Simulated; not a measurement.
**HfB2 (P6/mmm): test of the smearing width in Python**

How much does the smearing width move the energy of HfB2 (P6/mmm)? The task is a test of the smearing width, for HfB2 (P6/mmm).

All numbers are computed with an electronic-structure code through its Python package. Level of theory: DFT PBEsol, plane waves, PAW.

**1. The structure**

Symmetry: P6/mmm, No. 191, hexagonal system. Conventional cell: a = 3.140 Å, b = 3.140 Å, c = 3.480 Å, α = 90.00°, β = 90.00°, γ = 120.00°. Hf (site symmetry 6/mmm) is surrounded by 12 B at 2.51 Å. Around B (site symmetry -6m2) lie 3 B at 1.81 Å and 6 Hf at 2.51 Å.

The script reads POSCAR:

```text
HfB2
1.0
   3.14000000    0.00000000    0.00000000
  -1.57000000    2.71931977    0.00000000
   0.00000000    0.00000000    3.48000000
Hf B
1 2
Direct
   0.00000000    0.00000000    0.00000000
   0.33333333    0.66666667    0.50000000
   0.66666667    0.33333333    0.50000000
```

**2. The code**

The input, run_smear.py:

```python
# -*- coding: utf-8 -*-
import warnings

import dft as az
from ase.io import read
from tabulate import tabulate

warnings.simplefilter("ignore", az.DeckWarning)

atoms = read("POSCAR", format="vasp")
xtal = az.Crystal.from_ase(atoms)

job = (
    xtal.calculation()
    .kpoints(12, 12, 10)
    .functional("PBEsol")
    .basis(34 * az.Ry)
)

rows = []
for value in [0.3, 0.2, 0.1, 0.05]:
    rep = job.occupations("fermi_dirac", width=value).run(threads=1, backend="cpu").report
    rows.append((value, rep["free_energy_ev"] / len(rep["lattice"]["sites"]), rep["n_iterations"], rep["n_kpoints"]))

print(tabulate(rows, headers=["width (eV)", "F/atom (eV)", "iterations", "k-points"], floatfmt=".4f", tablefmt="simple"))

for row in rows[:-1]:
    shift = 1000 * (row[1] - rows[-1][1])
    print(f"{row[0]}: {shift:+.2f} meV/atom" + ("  (within 1 meV)" if abs(shift) < 1 else ""))
```

**3. What the engine is handed**

The engine receives this input (first run):

```yaml
crystal:
  lattice:
    - [3.14, 0.0, 0.0]
    - [-1.57, 2.71931977, 0.0]
    - [0.0, 0.0, 3.48]
  atoms:
    - { symbol: Hf, position: [0.0, 0.0, 0.0] }
    - { symbol: B, position: [0.33333333, 0.66666667, 0.5] }
    - { symbol: B, position: [0.6666666700000001, 0.33333333, 0.5] }
basis:
  ecutwfc: 462.593566181796
kpoints:
  mp_grid:
    grid: [12, 12, 10]
hamiltonian:
  xc: pbesol
scf:
  occupations:
    method: fermi_dirac
    width: 0.3
```

**4. Running it**

On the command line:

```bash
> python run_smear.py
```

Output:

```text
  width (eV)    F/atom (eV)    iterations    k-points
------------  -------------  ------------  ----------
      0.3000     -5302.2150             6         114
      0.2000     -5302.2065             6         114
      0.1000     -5302.2022             6         114
      0.0500     -5302.2010             6         114
0.3: -13.91 meV/atom
0.2: -5.42 meV/atom
0.1: -1.15 meV/atom
```

Wall time 14 s (1 thread of Arm Neoverse V1, shared host); peak memory 0.47 GiB.

**5. What changed from run to run**

The engine's inputs for the other runs:

Run 2, against run 1:

```diff
@@ -20 +20 @@
-    width: 0.3
+    width: 0.2
```

Run 3, against run 1:

```diff
@@ -20 +20 @@
-    width: 0.3
+    width: 0.1
```

Run 4, against run 1:

```diff
@@ -20 +20 @@
-    width: 0.3
+    width: 0.05
```

**6. Run by run**

One row for each of the 4 runs:

| run | width (eV) | energy from run 4 (meV/atom) | the same at zero width (meV/atom) | SCF cycles | CPU time (s) |
| --- | --- | --- | --- | --- | --- |
| 1 | 0.3 | -13.91 | 2.43 | 6 | 3.4 |
| 2 | 0.2 | -5.42 | 0.19 | 6 | 3.2 |
| 3 | 0.1 | -1.15 | -0.19 | 6 | 3.1 |
| 4 | 0.05 | 0.00 | 0.00 | 6 | 3.2 |

Energies are free energies F = E - TS of the smeared occupations. 

**7. Summary of results**

| quantity | value |
| --- | --- |
| runs compared | 4 |
| last run but one, from the last | -1.15 meV/atom |
| within 5 meV/atom of the last run from | 0.1 |

**Reading.** Going from 0.05 to 0.3 eV changes F by -13.9 meV an atom. A Fermi-Dirac width this large means warm electrons, whose thermal share enters the free energy. The narrowest width needs the finest mesh, so the last row is no converged reference. Spin-orbit coupling, which matters for elements this heavy, is left out.
